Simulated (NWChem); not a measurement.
# wB97X/cc-pVTZ run of CH3Br (bromomethane)

Aim: energy and forces of CH3Br (bromomethane). 

The results are computed with NWChem 7.3.0.

1 further run of the same task is left out (set aside as unsound or not needed).

**Measured values to compare with.**

NIST CCCBDB quotes, for the gas: dipole moment 1.81 D.

The runs below are set against these values where they give the same quantity.

## Step 1: Starting point

CH3Br: 5 atoms, total charge 0, spin state singlet. As SMILES, `CBr`. The coordinates come from a PBE0-D4/def2-TZVP relaxation.

Bond lengths: C1–Br2 1.933 Å, C1–H3 1.086 Å, C1–H4 1.086 Å, C1–H5 1.086 Å. Angles: Br2–C1–H3 108.0°, Br2–C1–H4 108.0°, Br2–C1–H5 108.0°, H3–C1–H4 110.9°, H3–C1–H5 110.9°, H4–C1–H5 110.9°.

## Step 2: Energy and gradient at wB97X/cc-pVTZ

sp.nw

```
start sp
memory 2200 mb
geometry units au noautosym nocenter noautoz
 C  -0.20087789  0.23357015  0.16705179
 Br  1.89180482 -2.20039710 -1.57451981
 H   0.97604354  1.84002633  0.66386079
 H  -0.95676834 -0.66915202  1.84815215
 H  -1.71020214  0.79595264 -1.10454492
end
basis spherical bse
 * library cc-pVTZ
end
dft
 xc wb97x
 grid fine
 convergence energy 1e-08
 maxiter 100
 mulliken
 noprint "final vectors analysis"
end
task dft gradient
```

Command:

```
$ nwchem sp.nw > sp.out
```

Standard output:

```text
[...]
          Wavefunction type:  closed shell.
          No. of atoms     :     5
          No. of electrons :    44
[...]
          Charge           :     0
          Spin multiplicity:     1
[...]
          AO basis - number of functions:   115
[...]
              XC Information
              --------------
                       wb97x  Method XC Functional
                     Hartree-Fock (Exact) Exchange  1.000
                         wb97x Exchange Functional  1.000
                      wb97x Correlation Functional  1.000
[...]
 d= 0,ls=0.0,diis     1  -2614.1166613384 -2.70D+03  3.39D-03  4.29D-01    23.9
[...]
 d= 0,ls=0.0,diis     8  -2614.1442034598 -7.81D-09  6.30D-07  1.94D-08   168.3
         Total DFT energy =    -2614.144203459750
      One electron energy =    -3813.404696617991
           Coulomb energy =     1207.673402561245
    Exchange-Corr. energy =      -97.872652621938
 Nuclear repulsion energy =       89.459743218934
[...]
      Total Density - Mulliken Population Analysis
     ---------------------------------------------
    Atom       Charge   Shell Charges
 -----------   ------   -------------------------------------------------------
    1 C    6     6.27   1.97  0.18  0.78  0.33  0.84  1.51  0.58  0.01  0.06  0.00
    2 Br  35    35.11   2.00  2.01  1.90  0.44  1.06  0.54  6.00  5.82  1.26  2.77  1.26  9.64  0.36  0.04  0.01
    3 H    1     0.87   0.27  0.47  0.09  0.01  0.02  0.00
    4 H    1     0.87   0.27  0.47  0.09  0.01  0.02  0.00
    5 H    1     0.87   0.27  0.47  0.09  0.01  0.02  0.00
[...]
  wavefunction    = closed shell
[...]
                         DFT ENERGY GRADIENTS
    atom               coordinates                        gradient
                 x          y          z           x          y          z
   1 C      -0.200878   0.233570   0.167052   -0.000463   0.000448   0.000245
   2 Br      1.891805  -2.200397  -1.574520    0.000404  -0.000467  -0.000331
   3 H       0.976044   1.840026   0.663861    0.001216   0.000954   0.000165
   4 H      -0.956768  -0.669152   1.848152   -0.000316  -0.001030   0.001086
   5 H      -1.710202   0.795953  -1.104545   -0.000842   0.000095  -0.001166
[...]
```

Wall time 4.5 min (1 thread of Intel Xeon Platinum 8488C (Sapphire Rapids), shared host); peak memory 0.21 GiB.

## Step 3: Summary of results

At wB97X/cc-pVTZ:

| quantity | value |
| --- | --- |
| total energy | -2614.14420 Eh |
| dipole moment | 1.91 D |
| largest force on an atom | 0.080 eV/Å |

In words: Mulliken charges run from -0.27 on C1 to +0.13 on H3. The measured dipole moment is 1.81 D (NIST CCCBDB); the computed value is 0.10 D (6 %) too high.
